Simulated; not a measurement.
# ZrH: a strain scan

Aim: for ZrH, see how energy and stress answer to the strain pattern (0, 0, 1, 0, 0, 0).

Program: an electronic-structure code. Level of theory: DFT PBEsol, scalar-relativistic, plane waves, PAW. These are calculated values, not measurements.

**1. The starting structure**

Symmetry: I-4m2, No. 119, tetragonal system. Conventional cell: a = 3.288 Å, b = 3.288 Å, c = 5.009 Å, α = 90.00°, β = 90.00°, γ = 90.00°. Zr (site symmetry -4m2) has 4 H at 2.07 Å as nearest neighbours. H (site symmetry -4m2) has 4 Zr at 2.07 Å as nearest neighbours.

Coordinates:

```cif
data_structure
_symmetry_space_group_name_H-M 'P 1'
_symmetry_Int_Tables_number 1
_cell_length_a 3.4171
_cell_length_b 3.4171
_cell_length_c 3.4171
_cell_angle_alpha 122.489
_cell_angle_beta 122.489
_cell_angle_gamma 85.741
_cell_volume 27.07
loop_
_atom_site_label
_atom_site_type_symbol
_atom_site_fract_x
_atom_site_fract_y
_atom_site_fract_z
_atom_site_occupancy
Zr1 Zr 0.00000 0.00000 0.00000 1
H1 H 0.75000 0.25000 0.50000 1
```

The structure comes from the Materials Project (structure only).

**2. Quick check of gap, pressure and forces**

The input, input.yaml:

```yaml
crystal:
  lattice:
    - [-1.643908, 1.643908, 2.504399]
    - [1.643908, -1.643908, 2.504399]
    - [1.643908, 1.643908, -2.504399]
  atoms:
    - { symbol: Zr, position: [0.0, 0.0, 0.0] }
    - { symbol: H, position: [0.75, 0.25, 0.5] }
basis:
  ecutwfc: 420
kpoints:
  mp_grid: { grid: [8, 8, 8] }
hamiltonian:
  xc: pbesol
scf:
  occupations: { method: gaussian, width: 0.1 }
output:
  forces: true
  stress: true
  eigenvalues: true
```

The program printed (excerpt; [...] marks lines left out):

```text
[...]
SCF converged after 6 iterations
Free energy (F): -4145.022119 eV
[...]
E sigma→0 (E₀):  -4145.018729 eV
Entropy (-TS):   -0.006779 eV (-3.390 meV/atom)
Fermi energy:    11.889301 eV
[...]
--- Forces (eV/Å), atoms counted from 1 ---
  atom   1  Zr     0.00000000     0.00000000     0.00000000
  atom   2  H      0.00000000     0.00000000     0.00000000
[...]
--- Stress (GPa, compression-positive) ---
       -4.187131       0.000000      -0.000000
        0.000000      -4.187131      -0.000000
       -0.000000       0.000000      -4.920713
  P = ⅓ Tr σ = -4.4317 GPa (-44.317 kbar)
--- Band table (eV; the first three rows and the last of 59) ---
  k-point 0: bands = ["-36.8455", "-14.5871", "-14.5547", "-14.5547", "4.1289", "12.1045", "12.7342", "12.7342", "14.2352", "15.2638", "16.0266"]
[...]
```

It took 1.9 s on 1 thread of an x86-64 CPU, shared host; peak memory 0.35 GiB.

The cell is taken as given, not relaxed at this level.

**3. The reference: the undisturbed cell on the scan's mesh**

input.yaml: that of step 2 with these lines changed.

```diff
@@ -11,3 +11,3 @@
 kpoints:
-  mp_grid: { grid: [8, 8, 8] }
+  mp_grid: { grid: [20, 20, 20] }
 hamiltonian:
@@ -15,3 +15,3 @@
 scf:
-  occupations: { method: gaussian, width: 0.1 }
+  occupations: { method: gaussian, width: 0.15 }
 output:
```

The program printed (excerpt; [...] marks lines left out):

```text
Warning: RAYON_NUM_THREADS=1 ignored (pool sized by the plan → 1); use --threads N
[...]
Pseudopotentials: kind: paw
Pseudopotential: Zr, paw, valence charge 12, recommended cutoff 420 eV (normal), Zr.paw
Pseudopotential: H, paw, valence charge 1, recommended cutoff 420 eV (normal), H.paw
Functional definition: PBEsol
[...]
Crystal: 2 atoms, lattice volume = 27.072 Å³
Basis set: ecut = 420 eV, 549 PW (Γ), exchange–correlation on 48×48×48 points (8 copies of the dense FFT grid, shifted against one another)
Bands: 11, of which v1, the nominal top of the filled ones, is band 7 counted from 1 (6 counted from 0)
Symmetry: 8 space group operations
Space group: I-4m2 (ITA 119), of the structure as read, at distance tolerance 3.0e-5 Å
k-points: 641 of 8000 (time reversal used)
[...]
SCF iter   1: F=—  HF=-4145.026690 eV  |F-HF|=—  |Δ(HF+E_count)|=         —  Δρ=5.88e-3  dr2=7.58e-3  ethr=1.77e-3  ⟨swp⟩=5.0  Hψ=37958  notcnv=0
[...]
SCF iter   6: F=-4145.024687 eV  HF=-4145.024687 eV  |F-HF|=4.66e-8  |Δ(HF+E_count)|=   2.38e-7  Δρ=1.66e-5  dr2=6.85e-8  ethr=7.69e-10  ⟨swp⟩=5.1  Hψ=32477  notcnv=0
[...]
SCF converged after 6 iterations
Free energy (F): -4145.024687 eV
[...]
E sigma→0 (E₀):  -4145.016201 eV
Entropy (-TS):   -0.016972 eV (-8.486 meV/atom)
Fermi energy:    11.923231 eV
[...]
--- Forces (eV/Å), atoms counted from 1 ---
  atom   1  Zr     0.00000000     0.00000000     0.00000000
  atom   2  H      0.00000000     0.00000000    -0.00000000
[...]
--- Stress (GPa, compression-positive) ---
       -4.263256       0.000000      -0.000000
        0.000000      -4.263256       0.000000
       -0.000000       0.000000      -4.588328
  P = ⅓ Tr σ = -4.3716 GPa (-43.716 kbar)
--- Band table (eV; the first three rows and the last of 641) ---
  k-point 0: bands = ["-36.8430", "-14.5818", "-14.5540", "-14.5540", "4.1290", "12.1037", "12.7362", "12.7362", "14.2375", "15.2637", "16.0265"]
[...]
```

Wall time 17 s (1 thread of an x86-64 CPU, shared host); peak memory 0.59 GiB.

The reference gives a free energy of -4145.0247 eV, pressure -4.37 GPa, largest force 0.000 eV/Å and gap on the mesh none (metal).

**4. Setting up a strain scan**

The cell is strained by ε times the Voigt pattern (0, 0, 1, 0, 0, 0) (xx, yy, zz, yz, xz, xy; engineering shear), with fractional coordinates fixed (clamped ions). The stress on the pattern is the sum of the stress components weighted by it, tension positive.

**5. ε = -0.0200**

input.yaml: that of step 3 with these lines changed.

```diff
@@ -2,5 +2,5 @@
   lattice:
-    - [-1.643908, 1.643908, 2.504399]
-    - [1.643908, -1.643908, 2.504399]
-    - [1.643908, 1.643908, -2.504399]
+    - [-1.643908, 1.643908, 2.45431102]
+    - [1.643908, -1.643908, 2.45431102]
+    - [1.643908, 1.643908, -2.45431102]
   atoms:
```

The program printed (excerpt; [...] marks lines left out):

```text
Warning: RAYON_NUM_THREADS=1 ignored (pool sized by the plan → 1); use --threads N
[...]
[... 4 set-up lines as earlier in the session ...]
[...]
Crystal: 2 atoms, lattice volume = 26.530 Å³
Basis set: ecut = 420 eV, 533 PW (Γ), exchange–correlation on 48×48×48 points (8 copies of the dense FFT grid, shifted against one another)
Bands: 11, of which v1, the nominal top of the filled ones, is band 7 counted from 1 (6 counted from 0)
[... 2 set-up lines as earlier in the session ...]
k-points: 641 of 8000 (time reversal used)
[...]
SCF iter   1: F=—  HF=-4145.037486 eV  |F-HF|=—  |Δ(HF+E_count)|=         —  Δρ=6.04e-3  dr2=7.90e-3  ethr=1.77e-3  ⟨swp⟩=5.1  Hψ=38125  notcnv=0
[...]
SCF iter   6: F=-4145.035508 eV  HF=-4145.035508 eV  |F-HF|=1.17e-8  |Δ(HF+E_count)|=   1.30e-7  Δρ=8.84e-6  dr2=1.65e-8  ethr=7.69e-10  ⟨swp⟩=4.4  Hψ=24180  notcnv=0
[...]
SCF converged after 6 iterations
Free energy (F): -4145.035508 eV
[...]
E sigma→0 (E₀):  -4145.026861 eV
Entropy (-TS):   -0.017294 eV (-8.647 meV/atom)
Fermi energy:    12.217330 eV
[...]
--- Forces (eV/Å), atoms counted from 1 ---
  atom   1  Zr     0.00000000     0.00000000     0.00000000
  atom   2  H      0.00000000     0.00000000     0.00000000
[...]
--- Stress (GPa, compression-positive) ---
       -2.117598       0.000000      -0.000000
        0.000000      -2.117598       0.000000
       -0.000000       0.000000      -1.841144
  P = ⅓ Tr σ = -2.0254 GPa (-20.254 kbar)
--- Band table (eV; the first three rows and the last of 641) ---
  k-point 0: bands = ["-36.4981", "-14.2155", "-14.1973", "-14.1973", "4.3510", "12.4983", "12.9640", "12.9640", "14.7625", "15.5125", "16.2976"]
[...]
```

Run time: 16 s. Hardware: 1 thread of an x86-64 CPU, shared host; peak memory 0.59 GiB.

**6. ε = 0.0150**

input.yaml: that of step 5 with these lines changed.

```diff
@@ -2,5 +2,5 @@
   lattice:
-    - [-1.643908, 1.643908, 2.45431102]
-    - [1.643908, -1.643908, 2.45431102]
-    - [1.643908, 1.643908, -2.45431102]
+    - [-1.643908, 1.643908, 2.541964985]
+    - [1.643908, -1.643908, 2.541964985]
+    - [1.643908, 1.643908, -2.541964985]
   atoms:
```

The program printed (excerpt; [...] marks lines left out):

```text
Warning: RAYON_NUM_THREADS=1 ignored (pool sized by the plan → 1); use --threads N
[...]
[... 4 set-up lines as earlier in the session ...]
[...]
Crystal: 2 atoms, lattice volume = 27.478 Å³
Basis set: ecut = 420 eV, 549 PW (Γ), exchange–correlation on 48×48×48 points (8 copies of the dense FFT grid, shifted against one another)
Bands: 11, of which v1, the nominal top of the filled ones, is band 7 counted from 1 (6 counted from 0)
[... 2 set-up lines as earlier in the session ...]
k-points: 641 of 8000 (time reversal used)
[...]
SCF iter   1: F=—  HF=-4145.012354 eV  |F-HF|=—  |Δ(HF+E_count)|=         —  Δρ=5.77e-3  dr2=7.38e-3  ethr=1.77e-3  ⟨swp⟩=5.0  Hψ=37798  notcnv=0
[...]
SCF iter   7: F=-4145.010359 eV  HF=-4145.010359 eV  |F-HF|=2.16e-9  |Δ(HF+E_count)|=   4.75e-8  Δρ=3.67e-6  dr2=3.23e-9  ethr=7.69e-10  ⟨swp⟩=4.0  Hψ=19620  notcnv=0
[...]
SCF converged after 7 iterations
Free energy (F): -4145.010359 eV
[...]
E sigma→0 (E₀):  -4145.001932 eV
Entropy (-TS):   -0.016854 eV (-8.427 meV/atom)
Fermi energy:    11.711706 eV
[...]
--- Forces (eV/Å), atoms counted from 1 ---
  atom   1  Zr     0.00000000     0.00000000     0.00000000
  atom   2  H      0.00000000     0.00000000     0.00000000
[...]
--- Stress (GPa, compression-positive) ---
       -5.660183       0.000000      -0.000000
        0.000000      -5.660183       0.000000
       -0.000000       0.000000      -6.723527
  P = ⅓ Tr σ = -6.0146 GPa (-60.146 kbar)
--- Band table (eV; the first three rows and the last of 641) ---
  k-point 0: bands = ["-37.0924", "-14.8467", "-14.8108", "-14.8108", "3.9704", "11.8208", "12.5731", "12.5731", "13.8560", "15.0808", "15.8347"]
[...]
```

It took 20 s on 1 thread of an x86-64 CPU, shared host; peak memory 0.6 GiB.

**7. ε = -0.0100**

input.yaml: that of step 6 with these lines changed.

```diff
@@ -2,5 +2,5 @@
   lattice:
-    - [-1.643908, 1.643908, 2.541964985]
-    - [1.643908, -1.643908, 2.541964985]
-    - [1.643908, 1.643908, -2.541964985]
+    - [-1.643908, 1.643908, 2.47935501]
+    - [1.643908, -1.643908, 2.47935501]
+    - [1.643908, 1.643908, -2.47935501]
   atoms:
```

The program printed (excerpt; [...] marks lines left out):

```text
Warning: RAYON_NUM_THREADS=1 ignored (pool sized by the plan → 1); use --threads N
[...]
[... 4 set-up lines as earlier in the session ...]
[...]
Crystal: 2 atoms, lattice volume = 26.801 Å³
Basis set: ecut = 420 eV, 541 PW (Γ), exchange–correlation on 48×48×48 points (8 copies of the dense FFT grid, shifted against one another)
Bands: 11, of which v1, the nominal top of the filled ones, is band 7 counted from 1 (6 counted from 0)
[... 2 set-up lines as earlier in the session ...]
k-points: 641 of 8000 (time reversal used)
[...]
SCF iter   1: F=—  HF=-4145.033246 eV  |F-HF|=—  |Δ(HF+E_count)|=         —  Δρ=5.96e-3  dr2=7.74e-3  ethr=1.77e-3  ⟨swp⟩=5.1  Hψ=38065  notcnv=0
[...]
SCF iter   6: F=-4145.031260 eV  HF=-4145.031260 eV  |F-HF|=1.81e-8  |Δ(HF+E_count)|=   1.61e-7  Δρ=1.08e-5  dr2=2.66e-8  ethr=7.69e-10  ⟨swp⟩=5.1  Hψ=32314  notcnv=0
[...]
SCF converged after 6 iterations
Free energy (F): -4145.031260 eV
[...]
E sigma→0 (E₀):  -4145.022686 eV
Entropy (-TS):   -0.017149 eV (-8.574 meV/atom)
Fermi energy:    12.068536 eV
[...]
--- Forces (eV/Å), atoms counted from 1 ---
  atom   1  Zr     0.00000000     0.00000000    -0.00000000
  atom   2  H      0.00000000     0.00000000    -0.00000000
[...]
--- Stress (GPa, compression-positive) ---
       -3.232440       0.000000      -0.000000
        0.000000      -3.232440       0.000000
       -0.000000       0.000000      -3.197022
  P = ⅓ Tr σ = -3.2206 GPa (-32.206 kbar)
--- Band table (eV; the first three rows and the last of 641) ---
  k-point 0: bands = ["-36.6723", "-14.4004", "-14.3776", "-14.3776", "4.2385", "12.2985", "12.8486", "12.8486", "14.4978", "15.3874", "16.1597"]
[...]
```

It took 18 s on 1 thread of an x86-64 CPU, shared host; peak memory 0.59 GiB.

**8. At ε = 0.0050**

input.yaml: that of step 7 with these lines changed.

```diff
@@ -2,5 +2,5 @@
   lattice:
-    - [-1.643908, 1.643908, 2.47935501]
-    - [1.643908, -1.643908, 2.47935501]
-    - [1.643908, 1.643908, -2.47935501]
+    - [-1.643908, 1.643908, 2.516920995]
+    - [1.643908, -1.643908, 2.516920995]
+    - [1.643908, 1.643908, -2.516920995]
   atoms:
```

The program printed (excerpt; [...] marks lines left out):

```text
Warning: RAYON_NUM_THREADS=1 ignored (pool sized by the plan → 1); use --threads N
[...]
[... 4 set-up lines as earlier in the session ...]
[...]
Crystal: 2 atoms, lattice volume = 27.207 Å³
Basis set: ecut = 420 eV, 549 PW (Γ), exchange–correlation on 48×48×48 points (8 copies of the dense FFT grid, shifted against one another)
Bands: 11, of which v1, the nominal top of the filled ones, is band 7 counted from 1 (6 counted from 0)
[... 2 set-up lines as earlier in the session ...]
k-points: 641 of 8000 (time reversal used)
[...]
SCF iter   1: F=—  HF=-4145.022515 eV  |F-HF|=—  |Δ(HF+E_count)|=         —  Δρ=5.84e-3  dr2=7.51e-3  ethr=1.77e-3  ⟨swp⟩=5.0  Hψ=37908  notcnv=0
[...]
SCF iter   6: F=-4145.020514 eV  HF=-4145.020514 eV  |F-HF|=5.98e-8  |Δ(HF+E_count)|=   2.65e-7  Δρ=1.85e-5  dr2=8.75e-8  ethr=7.69e-10  ⟨swp⟩=5.2  Hψ=32461  notcnv=0
[...]
SCF converged after 6 iterations
Free energy (F): -4145.020514 eV
[...]
E sigma→0 (E₀):  -4145.012063 eV
Entropy (-TS):   -0.016902 eV (-8.451 meV/atom)
Fermi energy:    11.851902 eV
[...]
--- Forces (eV/Å), atoms counted from 1 ---
  atom   1  Zr     0.00000000     0.00000000     0.00000000
  atom   2  H      0.00000000     0.00000000    -0.00000000
[...]
--- Stress (GPa, compression-positive) ---
       -4.748096       0.000000      -0.000000
        0.000000      -4.748096       0.000000
       -0.000000       0.000000      -5.296228
  P = ⅓ Tr σ = -4.9308 GPa (-49.308 kbar)
--- Band table (eV; the first three rows and the last of 641) ---
  k-point 0: bands = ["-36.9271", "-14.6710", "-14.6406", "-14.6406", "4.0754", "12.0082", "12.6811", "12.6811", "14.1091", "15.2024", "15.9615"]
[...]
```

It took 18 s on 1 thread of an x86-64 CPU, shared host; peak memory 0.59 GiB.

**9. Results of the scan**

All points in order; energies are free energies above the reference cell:

| ε | ΔE (meV/atom) | stress on the pattern (GPa) | pressure (GPa) |
| --- | --- | --- | --- |
| -0.0200 | -5.4 | 1.84 | -2.0 |
| -0.0100 | -3.3 | 3.20 | -3.2 |
| 0.0000 | 0.0 | 4.59 | -4.4 |
| 0.0050 | 2.1 | 5.30 | -4.9 |
| 0.0150 | 7.2 | 6.72 | -6.0 |

**10. Summary of results**

| quantity | value |
| --- | --- |
| slope of the stress at ε = 0, from the points at -0.0100, 0 and 0.0050 | 141 GPa |

The slope of the stress at zero strain, 141 GPa, estimates C33 with clamped ions in this Cartesian frame; letting the atoms relax could not make it stiffer. The reference stands under -4.4 GPa, so this is no zero-stress constant. The undisturbed cell is not the lowest point: the energy is 5.4 meV/atom lower at ε = -0.0200; the cell was taken as given and not relaxed at this level.
